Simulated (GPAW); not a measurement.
# MnCo (Pm-3m) in GPAW: equation of state with LDA

Aim: the equation of state of MnCo with LDA.

All numbers are computed with GPAW 26.7.0; they aren't measurements. Logs are shortened: lines on timing, memory, paths and dates and some standing lists are left out, and cuts for length are marked. The log counts tension as positive stress, the text compression.

## Step 1: The structure

It takes space group Pm-3m (No. 221, cubic). The conventional cell has a = 2.854 Å, b = 2.854 Å, c = 2.854 Å, α = 90.00°, β = 90.00°, γ = 90.00°. Around Co (site symmetry m-3m) lie 8 Mn at 2.47 Å. Mn (site symmetry m-3m) has 8 Co at 2.47 Å as nearest neighbours.

The cell comes from a database or a generator and needn't be the stable form of this composition.

## Step 2: Equation of state, LDA, collinear spin, ferromagnetic start

Input file run.py:

```python
from ase import Atoms
from ase.eos import EquationOfState
from ase.io import Trajectory
from ase.units import GPa
from gpaw import GPAW, PW

atoms = Atoms(['Co', 'Mn'],
              cell=[[2.8536, 0.0, 0.0],
                    [0.0, 2.8536, 0.0],
                    [0.0, 0.0, 2.8536]],
              scaled_positions=[[0.5, 0.5, 0.5],
                                [0.0, 0.0, 0.0]],
              pbc=True)
atoms.set_initial_magnetic_moments([2.0, 4.0])

traj = Trajectory('eos.traj', 'w')
volumes, energies = [], []
for x in [0.94, 0.96, 0.98, 1.0, 1.02, 1.04, 1.06]:
    a = atoms.copy()
    a.set_cell(atoms.cell * x**(1 / 3), scale_atoms=True)
    calc = GPAW(mode=PW(600),
                xc='LDA',
                kpts={'size': (9, 9, 9), 'gamma': True},
                occupations={'name': 'fermi-dirac', 'width': 0.05},
                nbands=24,
                convergence={'density': 1e-05, 'energy': 1e-05},
                maxiter=150,
                txt=f'eos-{x:.2f}.txt')
    a.calc = calc
    energies.append(a.get_potential_energy(force_consistent=True))
    volumes.append(a.get_volume())
    p = -a.get_stress()[:3].mean() / GPa
    calc.write(f'eos-{x:.2f}.gpw')
    traj.write(a)
    print(f'{x:.2f} {volumes[-1]:10.4f} A^3 {energies[-1]:14.6f} eV {p:9.3f} GPa', flush=True)

v0, e0, B = EquationOfState(volumes, energies, eos='birchmurnaghan').fit()
print(f'V0 = {v0:.4f} A^3, E0 = {e0:.6f} eV, B0 = {B / GPa:.2f} GPa')
```

Potentials or basis: the program's PAW data sets (release 1.2.1) made for this functional, pw.

Started as:

```console
OMP_NUM_THREADS=1 python run.py
```

What it wrote:

```text
__  _  _
 | _ |_)|_||  |
 |__||  | ||/\| - 26.7.0

Input parameters:
  mode=PW(ecut=600.0),
  convergence={'density': 1e-05, 'energy': 1e-05},
  kpts=MonkhorstPack(size=(9, 9, 9), gamma=True),
  maxiter=150,
  nbands=24,
  occupations=Occupations(name='fermi-dirac', width=0.05),
  xc=XC(name='LDA')

Diagonalizing LCAO Hamiltonian
Converting LCAO to pw mode
   .------.
  /|      |
 * |  Co  |
 | .------.
 |/      /
 Mn-----*

Atoms  # Å, Bohr magnetons
|   | symbol |        x |        y |        z |    initial magnetic moments |
|---|--------|----------|----------|----------|-----------------------------|
| 0 |     Co | 1.397673 | 1.397673 | 1.397673 | ( 0.0000,  0.0000,  2.0000) |
| 1 |     Mn | 0.000000 | 0.000000 | 0.000000 | ( 0.0000,  0.0000,  4.0000) |

Unit cell  # Å
| periodic |        x |        y |        z |  lengths |    angles |
|----------|----------|----------|----------|----------|-----------|
|      yes | 2.795347 | 0.000000 | 0.000000 | 2.795347 | 90.000000 |
|      yes | 0.000000 | 2.795347 | 0.000000 | 2.795347 | 90.000000 |
|      yes | 0.000000 | 0.000000 | 2.795347 | 2.795347 | 90.000000 |

Number of symmetries: 48
Symmetry operations  # r_c * U_cc + t_c -> r_c
|    | kind |            matrix            |
|----|------|------------------------------|
|  0 |  E   |  1, 0, 0,  0, 1, 0,  0, 0, 1 |
|  1 |  σ   |  1, 0, 0,  0, 1, 0,  0, 0,-1 |
|  2 |  σ   |  1, 0, 0,  0, 0, 1,  0, 1, 0 |
|  3 |  C4  |  1, 0, 0,  0, 0, 1,  0,-1, 0 |
|  4 |  C4  |  1, 0, 0,  0, 0,-1,  0, 1, 0 |
|  5 |  σ   |  1, 0, 0,  0, 0,-1,  0,-1, 0 |
|  6 |  σ   |  1, 0, 0,  0,-1, 0,  0, 0, 1 |
|  7 |  C2  |  1, 0, 0,  0,-1, 0,  0, 0,-1 |
|  8 |  σ   |  0, 1, 0,  1, 0, 0,  0, 0, 1 |
|  9 |  C2  |  0, 1, 0,  1, 0, 0,  0, 0,-1 |
| 10 |  C3  |  0, 1, 0,  0, 0, 1,  1, 0, 0 |
| 11 |  S6  |  0, 1, 0,  0, 0, 1, -1, 0, 0 |
| 12 |  S6  |  0, 1, 0,  0, 0,-1,  1, 0, 0 |
| 13 |  C3  |  0, 1, 0,  0, 0,-1, -1, 0, 0 |
| 14 |  C4  |  0, 1, 0, -1, 0, 0,  0, 0, 1 |
| 15 |  S4  |  0, 1, 0, -1, 0, 0,  0, 0,-1 |
| 16 |  C3  |  0, 0, 1,  1, 0, 0,  0, 1, 0 |
| 17 |  S6  |  0, 0, 1,  1, 0, 0,  0,-1, 0 |
| 18 |  σ   |  0, 0, 1,  0, 1, 0,  1, 0, 0 |
| 19 |  C4  |  0, 0, 1,  0, 1, 0, -1, 0, 0 |
| 20 |  C2  |  0, 0, 1,  0,-1, 0,  1, 0, 0 |
| 21 |  S4  |  0, 0, 1,  0,-1, 0, -1, 0, 0 |
| 22 |  S6  |  0, 0, 1, -1, 0, 0,  0, 1, 0 |
| 23 |  C3  |  0, 0, 1, -1, 0, 0,  0,-1, 0 |
| 24 |  S6  |  0, 0,-1,  1, 0, 0,  0, 1, 0 |
| 25 |  C3  |  0, 0,-1,  1, 0, 0,  0,-1, 0 |
| 26 |  C4  |  0, 0,-1,  0, 1, 0,  1, 0, 0 |
| 27 |  σ   |  0, 0,-1,  0, 1, 0, -1, 0, 0 |
| 28 |  S4  |  0, 0,-1,  0,-1, 0,  1, 0, 0 |
| 29 |  C2  |  0, 0,-1,  0,-1, 0, -1, 0, 0 |
| 30 |  C3  |  0, 0,-1, -1, 0, 0,  0, 1, 0 |
| 31 |  S6  |  0, 0,-1, -1, 0, 0,  0,-1, 0 |
| 32 |  C4  |  0,-1, 0,  1, 0, 0,  0, 0, 1 |
| 33 |  S4  |  0,-1, 0,  1, 0, 0,  0, 0,-1 |
| 34 |  S6  |  0,-1, 0,  0, 0, 1,  1, 0, 0 |
| 35 |  C3  |  0,-1, 0,  0, 0, 1, -1, 0, 0 |
| 36 |  C3  |  0,-1, 0,  0, 0,-1,  1, 0, 0 |
| 37 |  S6  |  0,-1, 0,  0, 0,-1, -1, 0, 0 |
| 38 |  σ   |  0,-1, 0, -1, 0, 0,  0, 0, 1 |
| 39 |  C2  |  0,-1, 0, -1, 0, 0,  0, 0,-1 |
| 40 |  σ   | -1, 0, 0,  0, 1, 0,  0, 0, 1 |
| 41 |  C2  | -1, 0, 0,  0, 1, 0,  0, 0,-1 |
| 42 |  C2  | -1, 0, 0,  0, 0, 1,  0, 1, 0 |
| 43 |  S4  | -1, 0, 0,  0, 0, 1,  0,-1, 0 |
| 44 |  S4  | -1, 0, 0,  0, 0,-1,  0, 1, 0 |
| 45 |  C2  | -1, 0, 0,  0, 0,-1,  0,-1, 0 |
| 46 |  C2  | -1, 0, 0,  0,-1, 0,  0, 0, 1 |
| 47 |  i   | -1, 0, 0,  0,-1, 0,  0, 0,-1 |

BZ-sampling:
  Number of BZ points: 729
  Number of IBZ points: 35

  Monkhorst-Pack size: [9, 9, 9]
  Monkhorst-Pack shift: [0, 0, 0]

K-points  # in reciprocal-cell coordinates
|     |                                coordinates |     weight |
|-----|--------------------------------------------|------------|
|   0 | (  0.00000000,   0.00000000,   0.00000000) | 0.00137174 |
|   1 | (  0.11111111,   0.00000000,   0.00000000) | 0.00823045 |
|   2 | (  0.11111111,   0.11111111,   0.00000000) | 0.01646091 |
|   3 | (  0.11111111,   0.11111111,   0.11111111) | 0.01097394 |
|   4 | (  0.22222222,   0.00000000,   0.00000000) | 0.00823045 |
|   5 | (  0.22222222,   0.11111111,   0.00000000) | 0.03292181 |
|   6 | (  0.22222222,   0.11111111,   0.11111111) | 0.03292181 |
|   7 | (  0.22222222,   0.22222222,   0.00000000) | 0.01646091 |
|   8 | (  0.22222222,   0.22222222,   0.11111111) | 0.03292181 |
|   9 | (  0.22222222,   0.22222222,   0.22222222) | 0.01097394 |
| ... |                                            |            |
|  34 | (  0.44444444,   0.44444444,   0.44444444) | 0.01097394 |

Plane wave coefficients: 743
Cutoff: 600.0 eV

Spin-components: 2 (collinear spins)
Bands:           24
Projectors:      12
Spin-degeneracy: 1
Datatype:        complex128

Parallelization:
  kpt:    1
  domain: 1
  band:   1

Density:
  Valence electrons: 24.0
  Components: 2
  Grid points: [16 16 16]
  Charge: 0.0  # |e|

Potential:
  Grid points: [16 16 16]

species:
  Co:
    name:    Cobalt
    Z:       27.0
    valence: 9
    core:    18
    charge:  0.0  # [|e|]
    compensation charges:
      type: gauss
      rc: 0.32  # [Å]
      lmax: 2
    cutoffs:
      filter: 1.87  # [Å]
      core: 2.55  # [Å]
    projectors
    | kind |    occ | energy [eV] | rcut [Å] |
    |------|--------|-------------|----------|
    |   4s |  2.000 |      -5.672 |    1.005 |
    |   4p |  0.000 |      -1.387 |    1.058 |
    |   3d |  7.000 |      -8.461 |    1.005 |
    |    s |        |      21.539 |    1.005 |
    |    p |        |      25.825 |    1.058 |
    |    d |        |      18.750 |    1.005 |

    Using partial waves for Co as LCAO basis

  Mn:
    name:    Manganese
    Z:       25.0
    valence: 15
    core:    10
    charge:  0.0  # [|e|]
    compensation charges:
      type: gauss
      rc: 0.38  # [Å]
      lmax: 2
    cutoffs:
      filter: 2.14  # [Å]
      core: 0.86  # [Å]
    projectors
    | kind |    occ | energy [eV] | rcut [Å] |
    |------|--------|-------------|----------|
    |   3s |  2.000 |     -85.387 |    1.275 |
    |   4s |  2.000 |      -5.282 |    1.275 |
    |   3p |  6.000 |     -54.493 |    1.281 |
    |   4p |  0.000 |      -1.471 |    1.281 |
    |   3d |  5.000 |      -7.009 |    1.138 |
    |    d |        |      20.203 |    1.138 |

    Using partial waves for Mn as LCAO basis

Reference energy: -69293.738678  # eV

eigensolver:
  PPCG
  Converge bands: occupied
  niter=2

density mixing:
  MSR1-Mixer
  Pratt-step length: 0.05
  Maximum mixing coefficient: 0.75
  Old densities: 10
  SVD Regularization: 0.005
  Good broyden scale: 1.0
  Trust region scale: 1.0
  Backstep threshold: 4.0
  History deletion threshold: 6.0
  Fourier metric: weight=20.0, sigma=0.015

occupation numbers:
  Fermi-Dirac:
    width: 0.0500  # eV

poisson solver:
  ecut: 4800.0  # eV

xc functional:
  name: None

convergence criteria:
- Maximum integral of absolute [dens]ity change: 1e-05 electrons / valence electron
- Maximum [total energy] change in last 3 cyles: 1e-05 eV / valence electron
- Maximum integral of absolute [eigenst]ate change: 4e-08 eV^2 / valence electron
maximum number of iterations: 150

SCF iterations
|iter     | |      energy | eigst |  dens |  magmom |
|---------|-|-------------|-------|-------|---------|
|iter:   1| |  -19.802902 | +0.31 |       |  +6.0092|
|iter:   2| |  -19.731176 | -2.34 | -0.91 |  +5.9097|
|iter:   3| |  -19.845927 | -2.48 | -0.99 |  +5.4768|
|iter:   4| |  -19.960786 | -3.42 | -1.08 |  +4.8637|
|iter:   5| |  -20.052466 | -3.29 | -1.38 |  +4.1558|
|iter:   6| |  -20.058585 | -4.44 | -1.90 |  +3.9075|
|iter:   7| |  -20.059129 | -4.95 | -2.23 |  +3.8878|
|iter:   8| |  -20.059270 | -5.55 | -2.71 |  +3.9075|
|iter:   9| |  -20.059255c| -6.35 | -3.21 |  +3.9059|
|iter:  10| |  -20.059268c| -7.17 | -3.56 |  +3.9036|
|iter:  11| |  -20.059270c| -8.12c| -4.00 |  +3.9028|
|iter:  12| |  -20.059271c| -8.60c| -4.93 |  +3.9028|
|iter:  13| |  -20.059270c| -8.83c| -5.30c|  +3.9028|

Converged in 13 steps
Energy contributions relative to reference atoms: (reference = -69293.738678)

Energy contributions:
  Kinetic:          13.627248
  Coulomb:         -10.954080
  Zero:              0.105449
  External:          0.000000
  Xc:              -22.829798
  Entropy:          -0.016180
  Spinorbit:         0.000000
  ----------------------------
  Free energy:     -20.067360
  Extrapolated:    -20.059270

dipole moment: (-6.407747, -6.407747, -6.407747)  # |e|*Ang

Total magnetic moment: (0.000000, 0.000000, 3.902799)

Local magnetic moments
|        x |        y |        z |
|----------|----------|----------|
| 0.000000 | 0.000000 | 1.298820 |  # Co   0
| 0.000000 | 0.000000 | 2.516996 |  # Mn   1

Fermi level: 10.381
Eigenvalues  # (at kpt = [0.000, 0.000, 0.000])
| band index |      eig [eV] | occ [0-1] |      eig [eV] | occ [0-1] |
|------------|---------------|-----------|---------------|-----------|
|          0 |       -69.246 |     1.000 |       -66.495 |     1.000 |
|        ... |               |           |               |           |
|          3 |       -38.325 |     1.000 |       -35.659 |     1.000 |
|          4 |         1.315 |     1.000 |         1.779 |     1.000 |
|          5 |         5.177 |     1.000 |         6.618 |     1.000 |
|          6 |         5.177 |     1.000 |         6.618 |     1.000 |
|          7 |         7.902 |     1.000 |         9.252 |     1.000 |
|          8 |         7.902 |     1.000 |         9.252 |     1.000 |
[... 8 lines left out ...]
|         17 |        20.136 |     0.000 |        20.660 |     0.000 |
|         18 |        26.375 |     0.000 |        27.623 |     0.000 |
|        ... |               |           |               |           |
|         23 |        35.160 |     0.000 |        35.416 |     0.000 |

No gap
No difference between direct/indirect transitions

Stress tensor  # eV/Ang^3
|         x |         y |        z |
|-----------|-----------|----------|
|  0.031647 | -0.000000 | 0.000000 |
| -0.000000 |  0.031647 | 0.000000 |
|  0.000000 |  0.000000 | 0.031647 |

# Writing to eos-0.94.gpw (mode='')
```

Wall time 4.5 min (1 thread of Arm Neoverse V1, shared host); peak memory 0.25 GiB.

Results:

| Property | Result |
| --- | --- |
| Equilibrium volume | 10.72 Å³/atom (rough: see the caveat) |
| Bulk modulus | 248 GPa (rough) |

Energy against volume, from the lowest point:
```csv
volume (Å³/atom),energy (meV/atom)
10.921,0.00
11.154,9.66
11.386,25.65
11.618,47.08
11.851,73.34
12.083,103.98
12.316,138.39
```

Caveat: the minimum lies near or beyond the end of the volumes run.
